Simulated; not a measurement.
# GaN: a frozen normal mode, part 2 of 2

Aim: for GaN, freeze in mode 7 at growing amplitude.

DFT PBE, scalar-relativistic, plane waves, PAW. The steps go on from the part before.

**12. Changed: occupations.method tetrahedron, width left out**

The input, input.yaml:

```yaml
crystal:
  lattice:
    - [0.0, -2.2535006075, -2.2535006075]
    - [-2.2535006075, 0.0, -2.2535006075]
    - [2.2535006075, 2.2535006075, -4.507001215]
  atoms:
    - { symbol: Ga, position: [0.5035458382, 0.5035458382, 0.4964541618] }
    - { symbol: Ga, position: [0.0035458382, 0.0035458382, -0.0035458382] }
    - { symbol: "N", position: [0.3573497911, 0.3573497911, 0.8926502089] }
    - { symbol: "N", position: [0.8573497911, 0.8573497911, 0.3926502089] }
basis:
  ecutwfc: 420
kpoints:
  mp_grid: { grid: [12, 12, 10] }
hamiltonian:
  xc: pbe
scf:
  occupations: { method: tetrahedron }
output:
  forces: true
  eigenvalues: true
  stress: true
```

Started as:

```
$ dft run input.yaml --threads 2 --pin off --max-ram 5120MiB --backend cpu --events-out ev --progress --plain --runs-dir out
```

Standard output:

```text
Warning: output.forces, output.stress, relax.cell or npt_langevin: where a Kohn–Sham band that disperses or a degenerate level is filled in part under the method tetrahedron, the forces or the stress that this run publishes need not agree with its energy (scf.occupations.method in the input reference, under Limitations); prefer a smearing scheme for the forces or the stress
Warning: RAYON_NUM_THREADS=2 ignored (pool sized by the plan → 2); use --threads N
Engine: dft, x86_64-unknown-linux-gnu
Pseudopotentials: kind: paw
Pseudopotential: Ga, paw, valence charge 13, recommended cutoff 420 eV (normal), Ga.paw
Pseudopotential: N, paw, valence charge 5, recommended cutoff 420 eV (normal), N.paw
Functional definition: PBE
  parameter kappa = 0.804
  parameter beta = 0.06672455060314922
  exchange = pbe_x(kappa = kappa, mu = beta*pi^2/3)
  correlation = pbe_c(beta = beta)
Crystal: 4 atoms, lattice volume = 45.775 Å³
Basis set: ecut = 420 eV, 893 PW (Γ), exchange–correlation on 48×48×80 points (8 copies of the dense FFT grid, shifted against one another)
Bands: 22, of which v1, the nominal top of the filled ones, is band 18 counted from 1 (17 counted from 0)
Symmetry: 4 space group operations
Space group: Cm (ITA 8), of the structure as read, at distance tolerance 3.6e-5 Å
k-points: 398 of 1440 (time reversal used)
Non-local potential: Ga, projectors of the file, l = 0: 2, l = 1: 2, l = 2: 3, l = 3: 1
Non-local potential: N, projectors of the file, l = 0: 2, l = 1: 2, l = 2: 1
PAW form: soft (Blöchl's): semilocal exchange-correlation on the pseudo side does not see the compensation charge
PAW one-centre angular grid: Ga, 590 points (default); XC on 64 Gauss nodes
PAW one-centre angular grid: N, 110 points (default); XC on 64 Gauss nodes
Initial density: superposition of atomic densities (neutral atoms: chi_scale 0, normalization atom), corrected by the library's trained network
Initial wavefunctions: pseudopotential atomic-orbital guess
Functional: x = pbe(κ = 0.804, μ = 0.2195149727645171), c = pbe(β = 0.06672455060314922)
SCF iter   1: F=—  HF=-8335.565256 eV  |F-HF|=—  |Δ(HF+E_count)|=         —  Δρ=7.49e-4  dr2=8.54e-5  ethr=1.77e-3  ⟨swp⟩=5.4  Hψ=36771  notcnv=0
preconditioner: auto → none  [insulator: Δε(μ)=1.507 eV  Ē_g=16.493 eV  n_scr=16 (ndim 8)  ℏωp=32.9 eV  f_vac=0.001  ε∞_Penn≈5.0]
SCF iter   2: F=—  HF=-8335.566019 eV  |F-HF|=—  |Δ(HF+E_count)|=   7.63e-4  Δρ=3.93e-4  dr2=2.10e-5  ethr=2.37e-7  ⟨swp⟩=3.0  Hψ=23263  notcnv=0
SCF iter   3: F=—  HF=-8335.566118 eV  |F-HF|=—  |Δ(HF+E_count)|=   9.90e-5  Δρ=1.60e-4  dr2=3.62e-6  ethr=5.83e-8  ⟨swp⟩=2.1  Hψ=17189  notcnv=0
SCF iter   4: F=—  HF=-8335.566139 eV  |F-HF|=—  |Δ(HF+E_count)|=   2.06e-5  Δρ=3.98e-5  dr2=6.33e-7  ethr=1.01e-8  ⟨swp⟩=2.9  Hψ=18142  notcnv=0
SCF iter   5: F=—  HF=-8335.566139 eV  |F-HF|=—  |Δ(HF+E_count)|=   1.82e-7  Δρ=1.72e-5  dr2=1.12e-7  ethr=1.76e-9  ⟨swp⟩=2.1  Hψ=17522  notcnv=0
SCF iter   6: F=-8335.566139 eV  HF=-8335.566139 eV  |F-HF|=9.34e-9  |Δ(HF+E_count)|=   8.50e-9  Δρ=7.56e-6  dr2=1.64e-8  ethr=2.78e-10  ⟨swp⟩=4.0  Hψ=27850  notcnv=0
SCF 1 converged in 6 iterations: F = -8335.566139 eV  dr2 = 1.64e-8
SCF converged after 6 iterations
Stability not checked: this state was not tested for a lower state beside it, because cold or Methfessel-Paxton smearing, or corrected tetrahedra, fill the levels in a way that the test cannot read (fill_not_monotonic; see scf.lower_state_search)
Free energy (F): -8335.566139 eV
Harris-Foulkes:  -8335.566139 eV  (|F-HF|=9.34e-9)
Internal energy: -8335.566139 eV  (E = F + TS)
E sigma→0 (E₀):  -8335.566139 eV
Fermi energy:    9.862432 eV
--- Per-component energies (eV) ---
  E_band       = -12.066706
  E_kinetic    = 494.678564
  E_local      = -3905.131748  (includes V_loc(G=0)·N_el)
  E_nonlocal   = 948.521483
  E_hartree    = 1796.062802
  E_xc         = -257.810969
  E_vxc        = -268.526853  (∫ρ·V_xc dr)
  E_paw        = -4240.151138  (= ΣΔE_a)
  E_vpaw       = -873.728766  (= ΣTr[D̂ρ^β])
  E_aug_tail   = 0.000038  (compensation charges beyond the density's cutoff)
  E_ewald      = -3171.735171
  E_smearing   = -0.000000  (= −TS)
  E_closure    = 0.000000  (closes the sum)
  Σ components = -8335.566139   (vs F -8335.566139, Δ=0.00e0)
--- Forces (eV/Å), atoms counted from 1 ---
  atom   1  Ga     1.22452334     1.22452334     0.50676600
  atom   2  Ga     1.22452334     1.22452334     0.50676600
  atom   3  N     -1.22452605    -1.22452605    -0.50676898
  atom   4  N     -1.22452605    -1.22452605    -0.50676898
  max |Σ_I F_I| component: 5.96e-6 eV/Å
--- Stress (GPa, compression-positive) ---
        6.445041       2.431164       6.074855
        2.431164       6.445041       6.074855
        6.074855       6.074855       7.784545
  P = ⅓ Tr σ = 6.8915 GPa (68.915 kbar)
--- Band table (eV; the first three rows and the last of 398) ---
  k-point 0: bands = ["-6.3484", "-5.5186", "-3.8974", "-3.8644", "-3.8242", "-3.8061", "-3.8031", "-3.5580", "-3.5527", "-3.5177", "-3.5153", "-2.2741", "2.9672", "8.4592", "8.9096", "9.3478", "9.6749", "9.8624", "11.3718", "14.1148", "18.2896", "19.4500"]
  k-point 1: bands = ["-6.3224", "-5.5305", "-3.8956", "-3.8617", "-3.8252", "-3.8033", "-3.7939", "-3.5583", "-3.5529", "-3.5202", "-3.5177", "-2.3651", "3.1389", "8.4781", "8.9248", "9.3021", "9.5115", "9.6532", "11.6859", "14.1126", "18.2709", "19.4846"]
  k-point 2: bands = ["-6.2480", "-5.5678", "-3.8899", "-3.8539", "-3.8280", "-3.8040", "-3.7557", "-3.5591", "-3.5535", "-3.5269", "-3.5241", "-2.5976", "3.6126", "8.5356", "8.7196", "8.9725", "9.2733", "9.5911", "12.2570", "14.0981", "18.2242", "19.3215"]
  k-point 397: bands = ["-5.3242", "-5.3242", "-3.7529", "-3.7529", "-3.6568", "-3.6568", "-3.6056", "-3.6056", "-3.4867", "-3.4867", "-2.0863", "-2.0863", "3.3118", "3.3118", "6.8984", "6.8984", "7.6471", "7.6471", "15.0404", "15.0404", "17.2222", "17.2222"]
```

Run time: 8.1 s. Hardware: 2 threads of Intel Xeon 6975P-C (Granite Rapids), shared host; peak memory 0.69 GiB.

| run | ending | energy change | pressure (GPa) | gap (eV) | force (eV/Å) | cycles | time |
| --- | --- | --- | --- | --- | --- | --- | --- |
| step 11 | converged | 0 | 6.9 | 1.51 | 1.80 | 6 | 7.9 s |
| variant | converged | 0.0 meV/atom (σ→0) | 6.9 | 1.51 | 1.80 | 6 | 8.1 s |

The changed input (smearing) leaves the energy the same to the digits printed.

**13. Point x = 0.037 Å**

The input, input.yaml:

```yaml
crystal:
  lattice:
    - [0.0, -2.2535006075, -2.2535006075]
    - [-2.2535006075, 0.0, -2.2535006075]
    - [2.2535006075, 2.2535006075, -4.507001215]
  atoms:
    - { symbol: Ga, position: [0.5011819461, 0.5011819461, 0.4988180539] }
    - { symbol: Ga, position: [0.0011819461, 0.0011819461, -0.0011819461] }
    - { symbol: "N", position: [0.369116597, 0.369116597, 0.880883403] }
    - { symbol: "N", position: [0.869116597, 0.869116597, 0.380883403] }
basis:
  ecutwfc: 420
kpoints:
  mp_grid: { grid: [12, 12, 10] }
hamiltonian:
  xc: pbe
scf:
  occupations: { method: gaussian, width: 0.05 }
output:
  forces: true
  stress: true
  eigenvalues: true
  write_density: true
  write_potential: true
  elf: true
  volumetric_format: npy
```

Started as:

```
$ dft run input.yaml --threads 2 --pin off --max-ram 5120MiB --backend cpu --events-out ev --progress --plain --runs-dir out
```

Standard output:

```text
Warning: RAYON_NUM_THREADS=2 ignored (pool sized by the plan → 2); use --threads N
[... 9 set-up lines as earlier in the session ...]
Crystal: 4 atoms, lattice volume = 45.775 Å³
Basis set: ecut = 420 eV, 893 PW (Γ), exchange–correlation on 48×48×80 points (8 copies of the dense FFT grid, shifted against one another)
Bands: 22, of which v1, the nominal top of the filled ones, is band 18 counted from 1 (17 counted from 0)
[... 2 set-up lines as earlier in the session ...]
k-points: 398 of 1440 (time reversal used)
[... 8 set-up lines as earlier in the session ...]
SCF iter   1: F=—  HF=-8335.770512 eV  |F-HF|=—  |Δ(HF+E_count)|=         —  Δρ=6.46e-4  dr2=6.52e-5  ethr=1.77e-3  ⟨swp⟩=5.2  Hψ=34794  notcnv=0
preconditioner: auto → none  [insulator: Δε(μ)=1.632 eV  Ē_g=16.512 eV  σ=0.050 eV  W_gap=1.00  n_scr=16 (ndim 8)  ℏωp=32.9 eV  f_vac=0.001  D(μ)=0.00/eV (n_scr^D=0)  ε∞_Penn≈5.0]
SCF iter   2: F=—  HF=-8335.771156 eV  |F-HF|=—  |Δ(HF+E_count)|=   6.43e-4  Δρ=3.47e-4  dr2=1.80e-5  ethr=1.81e-7  ⟨swp⟩=3.0  Hψ=20941  notcnv=0
SCF iter   3: F=—  HF=-8335.771241 eV  |F-HF|=—  |Δ(HF+E_count)|=   8.54e-5  Δρ=1.39e-4  dr2=2.95e-6  ethr=4.99e-8  ⟨swp⟩=2.0  Hψ=15480  notcnv=0
SCF iter   4: F=—  HF=-8335.771259 eV  |F-HF|=—  |Δ(HF+E_count)|=   1.81e-5  Δρ=2.23e-5  dr2=1.63e-7  ethr=8.20e-9  ⟨swp⟩=2.0  Hψ=15920  notcnv=0
iter 5 did not close the SCF: its close was put off for the readings that it lacked (scf_convergence_deferred on its scf_iter line)
SCF iter   5: F=-8335.771259 eV  HF=-8335.771259 eV  |F-HF|=6.04e-9  |Δ(HF+E_count)|=   7.35e-9  Δρ=9.65e-6  dr2=1.73e-8  ethr=4.52e-10  ⟨swp⟩=2.0  Hψ=15920  notcnv=0
SCF iter   6: F=-8335.771259 eV  HF=-8335.771259 eV  |F-HF|=9.64e-11  |Δ(HF+E_count)|=   1.03e-8  Δρ=1.44e-6  dr2=5.13e-10  ethr=4.81e-11  ⟨swp⟩=5.0  Hψ=49784  notcnv=0
SCF 1 converged in 6 iterations: F = -8335.771259 eV  dr2 = 5.13e-10
SCF converged after 6 iterations
Free energy (F): -8335.771259 eV
Harris-Foulkes:  -8335.771259 eV  (|F-HF|=9.64e-11)
Internal energy: -8335.771259 eV  (E = F + TS)
E sigma→0 (E₀):  -8335.771259 eV
Fermi energy:    10.549833 eV
--- Per-component energies (eV) ---
  E_band       = -11.382184
  E_kinetic    = 494.305838
  E_local      = -3900.459067  (includes V_loc(G=0)·N_el)
  E_nonlocal   = 948.604206
  E_hartree    = 1794.418314
  E_xc         = -257.659517
  E_vxc        = -268.350105  (∫ρ·V_xc dr)
  E_paw        = -4240.458861  (= ΣΔE_a)
  E_vpaw       = -874.318921  (= ΣTr[D̂ρ^β])
  E_aug_tail   = 0.000238  (compensation charges beyond the density's cutoff)
  E_ewald      = -3174.522410
  E_smearing   = -0.000000  (= −TS)
  E_closure    = 0.000000  (closes the sum)
  Σ components = -8335.771259   (vs F -8335.771259, Δ=0.00e0)
--- Forces (eV/Å), atoms counted from 1 ---
  atom   1  Ga     0.39698190     0.39698190     0.05574378
  atom   2  Ga     0.39698190     0.39698190     0.05574378
  atom   3  N     -0.39698251    -0.39698251    -0.05574394
  atom   4  N     -0.39698251    -0.39698251    -0.05574394
  max |Σ_I F_I| component: 1.21e-6 eV/Å
--- Stress (GPa, compression-positive) ---
        5.189901       0.272641       1.943070
        0.272641       5.189901       1.943070
        1.943070       1.943070       5.330404
  P = ⅓ Tr σ = 5.2367 GPa (52.367 kbar)
--- Band table (eV; the first three rows and the last of 398) ---
  k-point 0: bands = ["-6.2888", "-5.4210", "-3.8537", "-3.8403", "-3.8242", "-3.7663", "-3.7616", "-3.5245", "-3.5239", "-3.4815", "-3.4805", "-2.2654", "2.7352", "8.6099", "8.7573", "9.5569", "9.6526", "9.7324", "11.3672", "14.2301", "18.3499", "19.8221"]
  k-point 1: bands = ["-6.2613", "-5.4327", "-3.8506", "-3.8370", "-3.8141", "-3.7669", "-3.7620", "-3.5249", "-3.5243", "-3.4843", "-3.4833", "-2.3639", "2.9150", "8.6295", "8.7755", "9.3611", "9.5390", "9.6273", "11.6709", "14.2233", "18.3331", "19.7568"]
  k-point 2: bands = ["-6.1824", "-5.4695", "-3.8415", "-3.8278", "-3.7817", "-3.7692", "-3.7635", "-3.5258", "-3.5250", "-3.4918", "-3.4908", "-2.6127", "3.4076", "8.6166", "8.6894", "8.8315", "9.4586", "9.5546", "12.2381", "14.1951", "18.2923", "19.4003"]
  k-point 397: bands = ["-5.2936", "-5.2936", "-3.7229", "-3.7229", "-3.6392", "-3.6392", "-3.5828", "-3.5828", "-3.4666", "-3.4666", "-2.0887", "-2.0887", "3.5704", "3.5704", "6.6609", "6.6609", "7.7126", "7.7126", "15.0401", "15.0401", "17.3066", "17.3066"]
```

It took 12 s on 2 threads of Intel Xeon 6975P-C (Granite Rapids), shared host; peak memory 0.71 GiB.

Density in a lattice plane of the grid's cell (edges 3.19 and 5.52 Å, at 0.001 of the third edge), which holds Ga.

Ten even steps from '0' (0.05 e/Å³) to '9' (52.33 e/Å³):
```
43100000000002
00000000000000
00000000000000
00000000000000
00000000000000
00000000000000
00000000000000
00000000000000
00000000000000
00000000000000
00000000000000
00000000000000
00000000000000
00000000000000
00000000000000
00000000000000
00000000000000
00000000000000
42000000000013
95100000000015
```
Columns run along the first of these edges and rows up along the second, over one cell in 14 and 20 even steps from the bottom left corner. Atoms in the plane (fractional): Ga at (0.00, 1.00).

ELF in the same plane.

Values, 12 rows by 6 columns:
```
0.06 0.13 0.30 0.59 0.47 0.20
0.21 0.21 0.23 0.42 0.41 0.21
0.11 0.12 0.10 0.14 0.16 0.11
0.04 0.05 0.04 0.07 0.09 0.07
0.13 0.07 0.09 0.23 0.36 0.31
0.49 0.14 0.15 0.52 0.77 0.77
0.75 0.27 0.14 0.59 0.79 0.74
0.77 0.37 0.08 0.42 0.76 0.66
0.77 0.34 0.05 0.14 0.63 0.83
0.30 0.20 0.07 0.07 0.22 0.31
0.06 0.20 0.20 0.23 0.19 0.13
0.38 0.10 0.31 0.52 0.29 0.10
```
Columns run along the first of these edges and rows up along the second, over one cell in 6 and 12 even steps from the bottom left corner. Atoms in the plane (fractional): Ga at (0.00, 1.00).

Both are smooth fields of the valence electrons: close to the nuclei they are not physical.

The highest ELF values outside the cores: 0.85 on the N–Ga line, 0.7 Å from N.

**14. Results of the scan**

The scan, with free energies counted from the undisturbed cell:

| x (Å) | ΔE (meV/cell) | force along the mode (eV/Å) | pressure (GPa) | gap on the mesh (eV) |
| --- | --- | --- | --- | --- |
| -0.300 | 1790.9 | 13.096 | 19.2 | 1.44 |
| -0.150 | 414.5 | 5.677 | 8.4 | 1.47 |
| 0.000 | 0.0 | 0.000 | 5.0 | 1.72 |
| 0.037 | 25.2 | -1.348 | 5.2 | 1.63 |
| 0.075 | 101.5 | -2.725 | 5.9 | 1.57 |
| 0.113 | 230.4 | -4.159 | 6.9 | 1.51 |
| 0.188 | 657.5 | -7.306 | 10.3 | 1.44 |
| 0.225 | 964.1 | -9.070 | 12.7 | 1.43 |
| 0.263 | 1339.8 | -10.993 | 15.7 | 1.43 |

Not run, since symmetry makes them alike: 0.300 repeats -0.300, -0.225 repeats 0.225, 0.150 repeats -0.150, -0.075 repeats 0.075. Energy, pressure and gap are the same there.

**15. Outcome**

What follows sums up all 2 parts.

| quantity | value |
| --- | --- |
| harmonic wavenumber of the mode | 538 cm⁻¹ |
| the same from the force at an amplitude of 0.037 Å | 539 cm⁻¹ |
| step 8, run with occupations.method tetrahedron, width left out (against step 7) | 0.0 meV/atom |
| step 12, run with occupations.method tetrahedron, width left out (against step 11) | 0.0 meV/atom |

In words: The force at the smallest amplitude gives 539 cm⁻¹ against 538 cm⁻¹ from the phonon run, so the curve is close to a parabola there. The undisturbed cell stays the lowest of the sampled points. The gap on the mesh stays between 1.43 and 1.72 eV.
